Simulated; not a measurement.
# F on a Mo(100) slab cut from the Im-3m phase: a line through an energy map, part 3 of 4

One line of a two-coordinate grid on F on a Mo(100) slab cut from the Im-3m phase (4 atoms of substrate and one adsorbate in a 1 × 1 cell): height of F5 above the plane of Mo4 is varied, at position of F5 along the first surface vector, from above Mo4 = 1.05 Å.

DFT PBE, scalar-relativistic, plane waves, PAW. Earlier steps stand in the parts before.

## Step 7: The run at (1.05 Å, 2.67 Å)

The COD entry's cell or inner coordinates are ideal or old and differ from later refinements, so a difference from it is no clean test against experiment.

input.yaml

```yaml
crystal:
  lattice:
    - [3.1604678736, 0.0, 0.0]
    - [0.0, 3.1604678736, 0.0]
    - [0.0, 0.0, 21.5883895098]
  atoms:
    - { symbol: Mo, position: [0.5, 0.5, 0.18528478] }
    - { symbol: Mo, position: [0.0, 0.0, 0.2584831042] }
    - { symbol: Mo, position: [0.5, 0.5, 0.3340309611] }
    - { symbol: Mo, position: [0.0, 0.0, 0.3978244651] }
    - { symbol: F, position: [0.3333333333, 0.0, 0.5215020558], spin: 1.0 }
basis:
  ecutwfc: 420
kpoints:
  mp_grid: { grid: [8, 8, 1] }
hamiltonian:
  xc: pbe
  pseudopotentials: { kind: paw, paw: { folder: soft_1 } }
scf:
  occupations: { method: gaussian, width: 0.1 }
output:
  forces: true
  eigenvalues: true
  populations: true
  write_density: true
  write_potential: true
  elf: true
  volumetric_format: npy
magnetization:
  spin_polarized: true
efield:
  axis: 3
  dipole_correction: true
  ramp_width: 0.04
```

Launch:

```console
dft run input.yaml --threads 1 --pin off --max-ram 3072MiB --backend cpu --events-out ev --progress --plain --runs-dir out
```

The log of the run:

```text
[... 50 lines left out ...]
SCF 1 converged in 21 iterations: F = -20626.507405 eV  dr2 = 3.83e-9
WARN: The output density's exchange-correlation potential varies sharply where the density is thin. Do not read a vacuum level from v_tot or v_xc, or from such a field of the output density. On a cell that repeats whose density bears no net charge and no dipole along the vacuum's axis use v_es (v_loc + v_h of the components); under efield.dipole_correction with no amplitude use v_es + v_field, which holds any external_charges[].barrier, or the levels of the report's work_function block, which leave it out; under a non-zero efield.amplitude the vacuum is tilted and has no level; on a cell that repeats and bears such a dipole with no correction it is tilted too, and efield.dipole_correction with no amplitude gives each side of its ramp a level where efield: is served; in a cell that repeats whose density bears a net charge (total_charge, or a fill off its count) it is curved and has none; of a slab under crystal.periodic whose density bears no net charge use v_es, which has a level on each side, short of where the two are joined; of another it falls or rises all the way out and has none; of a slab beside external_charges read slab_vacuum_level instead, which it has where they leave it neutral. The grid or the basis barely resolves most such structure, and the values can differ between equally converged runs; as a rule a tighter scf.convergence.dr2_threshold does not remove it. Where the density itself ripples (under the LDA too) a higher basis.ecutwfc lessens it. The files hold the spikes' plane waves up to the density's cutoff. Files: v_tot_of_output_density and the like, and their columns of v_z.tsv (output.write_potential); v_xc_of_output_density and the like, and their columns of v_comp_z.tsv (output.write_potential_components). Measured: with its Gaussian average of σ = 0.25 Å subtracted twice, the exchange-correlation potential is over 0.1 eV at 47 of the grid points where the equally averaged density (valence and model cores) is under 1e-3 e/Å³, and 0.280 eV at the most among them, at an averaged density of 6.7e-8 e/Å³. The input density's (outcome.potential() and, of a run that writes arrays, v_tot and v_xc) is over 0.1 eV, so measured, at 9 points of its own thin density, 0.268 eV at the most. See output.write_potential in the manual, Limitations
SCF converged after 21 iterations
Magnetization: 0.5451 μB (31.7726 up, 31.2274 down)
Absolute magnetization: 0.8528 μB (∫|ρ↑−ρ↓|, with the PAW one-centre terms)
Spin contamination: 0.0862 ħ² per cell (⟨S²⟩ above its minimum at these occupations)
Per-site moments (μB) at R_I (Å): [(-0.07248149133216497, 1.1290312542858825), (0.025618692083858672, 1.1290312542858825), (-0.03033393067241725, 1.0828384840602445), (0.1911798126812827, 1.0828384840602445), (0.42341513033088973, 1.1840072006899995)]
Free energy (F): -20626.507405 eV
Harris-Foulkes:  -20626.507405 eV  (|F-HF|=3.33e-9)
Internal energy: -20626.474108 eV  (E = F + TS)
E sigma→0 (E₀):  -20626.490756 eV
Entropy (-TS):   -0.033296 eV (-6.659 meV/atom)
Fermi energy:    1.354003 eV
Dipole field:    D = -0.302755 V/Å  (p = -0.360788 e·Å, saw-weighted, corrected)
Work function:   Φ+ = 10.3811 eV   Φ− = 3.8451 eV
Levels:          The Fermi level and band energies are counted from a zero that moves with the ramp; work functions are not
--- Per-component energies (eV) ---
  E_band       = -1331.645100
  E_kinetic    = 1871.019171
  E_local      = -57439.253715  (includes V_loc(G=0)·N_el)
  E_nonlocal   = 684.888336
  E_hartree    = 27621.499084
  E_xc         = -773.627902
  E_vxc        = -966.244071  (∫ρ·V_xc dr)
  E_paw        = -13051.575642  (= ΣΔE_a)
  E_vpaw       = -711.090677  (= ΣTr[D̂ρ^β])
  E_aug_tail   = 0.000870  (compensation charges beyond the density's cutoff)
  E_efield     = 0.054615  (sawtooth field / dipole correction)
  E_vefield    = -13.972856  (∫n·V_field dr)
  E_ewald      = 20460.521075
  E_smearing   = -0.033296  (= −TS)
  E_closure    = -0.000000  (closes the sum)
  Σ components = -20626.507405   (vs F -20626.507405, Δ=0.00e0)
--- Forces (eV/Å), atoms counted from 1 ---
  atom   1  Mo     0.00003309     0.00000000     1.81666008
  atom   2  Mo    -0.00346099     0.00000000    -1.90434345
  atom   3  Mo    -0.05515948     0.00000000    -0.52689650
  atom   4  Mo     0.34385964     0.00000000     2.89160954
  atom   5  F     -0.28527417     0.00000000    -2.27705037
  max |Σ_I F_I| component: 2.07e-5 eV/Å
--- Band table (eV; the first three rows and the last of 50) ---
  k-point 0 ↑: bands = ["-59.6377", "-59.4663", "-59.2367", "-59.1417", "-33.8381", "-33.8315", "-33.8256", "-33.7417", "-33.4971", "-33.4924", "-33.3854", "-33.0480", "-33.0420", "-33.0395", "-32.9037", "-32.9003", "-18.5512", "-4.6409", "-3.3928", "-2.9908", "-2.5716", "-1.8313", "-1.6579", "-0.2308", "0.3445", "0.4558", "0.4606", "0.4657", "0.6220", "0.7223", "1.0250", "1.0285", "1.3811", "1.8313", "2.3074", "2.3101", "2.6659", "3.3269", "3.9305"]
  k-point 1 ↑: bands = ["-59.6205", "-59.4593", "-59.2456", "-59.1463", "-33.9398", "-33.8631", "-33.8010", "-33.6700", "-33.6003", "-33.4822", "-33.2660", "-33.1562", "-33.0618", "-32.9499", "-32.9421", "-32.9298", "-18.5408", "-4.3440", "-3.1826", "-2.7845", "-2.4266", "-1.9111", "-1.3625", "-0.2410", "-0.0834", "0.1593", "0.2378", "0.2620", "0.6651", "0.9006", "1.0928", "1.1447", "1.4614", "1.5382", "2.4346", "2.7526", "2.9295", "3.2846", "3.5234"]
  k-point 2 ↑: bands = ["-59.5732", "-59.4416", "-59.2741", "-59.1568", "-34.0782", "-33.9760", "-33.7026", "-33.6897", "-33.6335", "-33.4434", "-33.2179", "-33.1633", "-33.1134", "-33.0194", "-32.9928", "-32.9117", "-18.5155", "-3.6417", "-2.8638", "-2.4051", "-2.0474", "-2.0052", "-0.7274", "-0.4083", "-0.3830", "-0.2273", "0.0145", "0.5443", "0.6761", "0.7743", "0.9707", "1.0025", "1.1760", "2.1309", "2.4137", "2.8907", "3.2401", "3.2965", "3.5567"]
  k-point 24 ↓: bands = ["-59.3723", "-59.3613", "-59.3067", "-59.2026", "-34.1975", "-34.1971", "-33.7605", "-33.7583", "-33.5462", "-33.5008", "-33.3638", "-33.3410", "-33.1796", "-33.1769", "-32.9166", "-32.9162", "-17.6751", "-2.7300", "-2.7042", "-1.5240", "-1.5228", "-0.9459", "-0.9421", "-0.7839", "-0.7616", "0.2291", "0.4108", "0.5308", "0.8314", "0.8683", "3.0260", "3.1228", "3.1702", "3.2769", "3.5326", "3.9178", "3.9594", "3.9975", "4.1580"]
--- Löwdin populations: 5 sites ---
  site symbol       q [e]    m [muB]
     0     Mo     14.0093    -0.1036
     1     Mo     13.8463     0.0325
     2     Mo     13.8794    -0.0471
     3     Mo     13.6507     0.2343
     4      F      7.3076     0.4303
  spilling = 0.004869 (of n_electrons = 63.000000)
```

Run time: 30 s. Hardware: 1 thread of AMD EPYC 9R45 (Zen 5), shared host; peak memory 0.62 GiB.

From the log: work function 10.38 eV (top face), 3.85 eV (bottom face); dipole along +c -0.361 e·Å per cell.

Plane-averaged electrostatic potential energy of an electron across the slab, counted from the Fermi level:

(z (Å), V (eV)): (0.00, 3.84), (0.29, 3.83), (0.58, 3.82), (1.15, 3.77), (1.44, 3.71), (1.73, 3.60), (2.01, 3.39), (2.30, 2.99), (2.88, 0.84), (3.17, -2.35), (3.45, -7.92), (3.74, -13.02), (4.03, -14.95), (4.61, -9.10), (4.89, -8.43), (5.18, -11.91), (5.47, -15.04), (5.76, -14.69), (6.33, -8.01), (6.62, -9.41), (6.91, -13.42), (7.20, -15.70), (7.48, -14.61), (8.06, -12.75), (8.35, -14.91), (8.64, -15.44), (8.92, -12.24), (9.50, -0.74), (9.79, 2.71), (10.07, 4.96), (10.36, 6.47), (10.65, 6.42), (11.23, 2.83), (11.51, 4.32), (11.80, 7.72), (12.09, 9.85), (12.38, 10.21), (12.95, 10.36), (13.24, 10.38), (13.53, 10.38), (13.82, 10.38), (14.10, 10.38), (14.68, 10.38), (14.97, 10.38), (15.26, 10.38), (15.54, 10.38), (15.83, 10.38), (16.41, 10.38), (16.70, 10.38), (16.98, 10.38)

Site by site:

| atom | moment in the atom's sphere (μB) | Löwdin electrons |
| --- | --- | --- |
| Mo1 | -0.07 | 14.01 |
| Mo2 | 0.03 | 13.85 |
| Mo3 | -0.03 | 13.88 |
| Mo4 | 0.19 | 13.65 |
| F5 | 0.42 | 7.31 |

The Löwdin counts miss 0.31 of the 63 electrons, which the atomic orbitals do not span, so they are no charges.

Density in a lattice plane of the grid's cell (edges 3.16 and 21.59 Å, at 0.000 of the third edge), which holds Mo and F.

Ten even steps from '0' (0.00 e/Å³) to '9' (7.06 e/Å³):
```
000000
000000
000000
000000
000000
000000
000000
000000
002000
015100
000000
960006
000000
100000
950005
000000
000000
000000
000000
000000
```
Columns run along the first of these edges and rows up along the second, over one cell in 6 and 20 even steps from the bottom left corner. Atoms in the plane (fractional): Mo at (0.00, 0.26), Mo at (0.00, 0.40), F at (0.33, 0.52).

ELF in the same plane.

Ten even steps from ' ' (0.00) to '@' (0.80):
```
            
            
            
            
            
            
            
            
--@@@@@@--  
==@@@@@@==  
........  ..
==%%::==::%%
::--++++++--
------++----
++%%::==::%%
..--++==++--
====------==
::::::::::::
            
            
```
Columns run along the first of these edges and rows up along the second, over one cell in 6 and 20 even steps from the bottom left corner. Atoms in the plane (fractional): Mo at (0.00, 0.26), Mo at (0.00, 0.40), F at (0.33, 0.52).

Both are smooth fields of the valence electrons: close to the nuclei they are not physical.

Spin density (up less down) in a lattice plane of the grid's cell (edges 3.16 and 21.59 Å, at 0.000 of the third edge), which holds Mo and F.

Values in e/Å³, 12 rows by 6 columns:
```
0.00 0.00 0.00 0.00 0.00 0.00
0.00 0.00 0.00 0.00 0.00 0.00
0.00 0.00 0.00 0.00 0.00 0.00
0.00 0.00 0.00 0.00 0.00 0.00
0.00 0.00 0.00 0.00 0.00 0.00
0.00 0.02 0.12 0.04 0.00 0.00
0.04 0.07 0.02 0.01 0.02 0.07
0.01 0.01 0.00 0.00 0.00 0.01
0.01 0.00 0.00 0.00 0.00 0.00
0.00 0.00 0.00 0.00 0.00 0.00
0.00 0.00 0.00 0.00 0.00 0.00
0.00 0.00 0.00 0.00 0.00 0.00
```
Columns run along the first of these edges and rows up along the second, over one cell in 6 and 12 even steps from the bottom left corner. Atoms in the plane (fractional): Mo at (0.00, 0.26), Mo at (0.00, 0.40), F at (0.33, 0.52).

Maxima of ELF outside the ion cores: 0.83 in the shell around F, 0.5 Å from F; 0.48 between the atoms, 1.6 Å from Mo.

## Step 8: Grid point (1.05 Å, 3.17 Å)

Edit input.yaml of step 7 so:

```diff
@@ -10,3 +10,3 @@
     - { symbol: Mo, position: [0.0, 0.0, 0.3978244651] }
-    - { symbol: F, position: [0.3333333333, 0.0, 0.5215020558], spin: 1.0 }
+    - { symbol: F, position: [0.3333333333, 0.0, 0.5446626533], spin: 1.0 }
 basis:
@@ -24,6 +24,2 @@
   populations: true
-  write_density: true
-  write_potential: true
-  elf: true
-  volumetric_format: npy
 magnetization:
```

Launch:

```console
dft run input.yaml --threads 1 --pin off --max-ram 3072MiB --backend cpu --events-out ev --progress --plain --runs-dir out
```

The log of the run:

```text
[... 48 lines left out ...]
SCF 1 converged in 20 iterations: F = -20625.698210 eV  dr2 = 3.24e-9
SCF converged after 20 iterations
Magnetization: 0.6938 μB (31.8469 up, 31.1531 down)
Absolute magnetization: 0.7951 μB (∫|ρ↑−ρ↓|, with the PAW one-centre terms)
Spin contamination: 0.0748 ħ² per cell (⟨S²⟩ above its minimum at these occupations)
Per-site moments (μB) at R_I (Å): [(-0.013032862737654723, 1.1290312542858825), (0.004678303205974017, 1.1290312542858825), (-0.010137593404521177, 1.0828384840602445), (0.05663975090681749, 1.0828384840602445), (0.6567928497920476, 1.30369299786)]
Free energy (F): -20625.698210 eV
Harris-Foulkes:  -20625.698210 eV  (|F-HF|=7.91e-9)
Internal energy: -20625.662508 eV  (E = F + TS)
E sigma→0 (E₀):  -20625.680359 eV
Entropy (-TS):   -0.035702 eV (-7.140 meV/atom)
Fermi energy:    1.373030 eV
Dipole field:    D = -0.303733 V/Å  (p = -0.361954 e·Å, saw-weighted, corrected)
Work function:   Φ+ = 10.4023 eV   Φ− = 3.8452 eV
Levels:          The Fermi level and band energies are counted from a zero that moves with the ramp; work functions are not
--- Per-component energies (eV) ---
  E_band       = -1328.745879
  E_kinetic    = 1871.229848
  E_local      = -55591.172613  (includes V_loc(G=0)·N_el)
  E_nonlocal   = 685.776633
  E_hartree    = 26700.197425
  E_xc         = -773.322883
  E_vxc        = -965.822789  (∫ρ·V_xc dr)
  E_paw        = -13051.801520  (= ΣΔE_a)
  E_vpaw       = -711.410417  (= ΣTr[D̂ρ^β])
  E_aug_tail   = 0.000875  (compensation charges beyond the density's cutoff)
  E_efield     = 0.054969  (sawtooth field / dipole correction)
  E_vefield    = -17.738376  (∫n·V_field dr)
  E_ewald      = 19533.374758
  E_smearing   = -0.035702  (= −TS)
  E_closure    = 0.000000  (closes the sum)
  Σ components = -20625.698210   (vs F -20625.698210, Δ=0.00e0)
--- Forces (eV/Å), atoms counted from 1 ---
  atom   1  Mo     0.00371878     0.00000000     1.77526981
  atom   2  Mo    -0.00792900     0.00000000    -1.80482936
  atom   3  Mo    -0.01178431     0.00000000    -0.33732854
  atom   4  Mo     0.11005075     0.00000000     1.46774156
  atom   5  F     -0.09405637     0.00000000    -1.10087573
  max |Σ_I F_I| component: 2.23e-5 eV/Å
--- Band table (eV; the first three rows and the last of 50) ---
  k-point 0 ↑: bands = ["-59.5463", "-59.3917", "-59.1521", "-59.1114", "-33.7599", "-33.7466", "-33.7450", "-33.6605", "-33.4296", "-33.4289", "-33.3315", "-32.9920", "-32.9870", "-32.9862", "-32.8362", "-32.8348", "-18.8126", "-4.5979", "-3.3285", "-2.9367", "-2.5441", "-1.7784", "-1.6241", "-0.0403", "0.0395", "0.2008", "0.4967", "0.4971", "0.5380", "0.7266", "1.0852", "1.0879", "1.3791", "1.8813", "2.3554", "2.3580", "2.7139", "2.9319", "3.9639"]
  k-point 1 ↑: bands = ["-59.5290", "-59.3840", "-59.1553", "-59.1225", "-33.8598", "-33.7880", "-33.7119", "-33.5942", "-33.5365", "-33.4139", "-33.2082", "-33.1017", "-32.9961", "-32.9170", "-32.8671", "-32.8609", "-18.8028", "-4.2994", "-3.1192", "-2.7281", "-2.3935", "-1.8678", "-1.3231", "-0.0921", "-0.0313", "-0.0075", "0.2029", "0.2178", "0.3096", "0.9007", "1.1470", "1.2016", "1.5171", "1.5466", "2.3880", "2.7952", "2.9826", "3.1429", "3.5617"]
  k-point 2 ↑: bands = ["-59.4815", "-59.3642", "-59.1713", "-59.1476", "-33.9980", "-33.9071", "-33.6142", "-33.6036", "-33.5782", "-33.3725", "-33.1626", "-33.1017", "-33.0254", "-32.9687", "-32.9538", "-32.8493", "-18.7789", "-3.5903", "-2.8140", "-2.3222", "-2.0326", "-1.9533", "-0.6486", "-0.3721", "-0.3475", "-0.2635", "0.0126", "0.2312", "0.5435", "0.7296", "1.0086", "1.0306", "1.2171", "2.1514", "2.4411", "2.9027", "3.2872", "3.2915", "3.5245"]
  k-point 24 ↓: bands = ["-59.3554", "-59.3183", "-59.1895", "-59.1565", "-34.1438", "-34.1435", "-33.7151", "-33.7134", "-33.5066", "-33.4491", "-33.3125", "-33.2971", "-33.1269", "-33.1249", "-32.8556", "-32.8548", "-17.5303", "-2.6811", "-2.6716", "-1.4875", "-1.4870", "-0.9033", "-0.8963", "-0.7258", "-0.7213", "0.4174", "0.4530", "0.8106", "0.9221", "0.9525", "3.0715", "3.0736", "3.1501", "3.1825", "3.5922", "3.9289", "3.9664", "4.0173", "4.2192"]
--- Löwdin populations: 5 sites ---
  site symbol       q [e]    m [muB]
     0     Mo     14.0125    -0.0188
     1     Mo     13.8401     0.0050
     2     Mo     13.8689    -0.0140
     3     Mo     13.7462     0.0667
     4      F      7.2388     0.6579
  spilling = 0.004658 (of n_electrons = 63.000000)
```

It took 26 s on 1 thread of AMD EPYC 9R45 (Zen 5), shared host; peak memory 0.62 GiB.

From the log: work function 10.40 eV (top face), 3.85 eV (bottom face); dipole along +c -0.362 e·Å per cell.

[end of part 3 of 4]
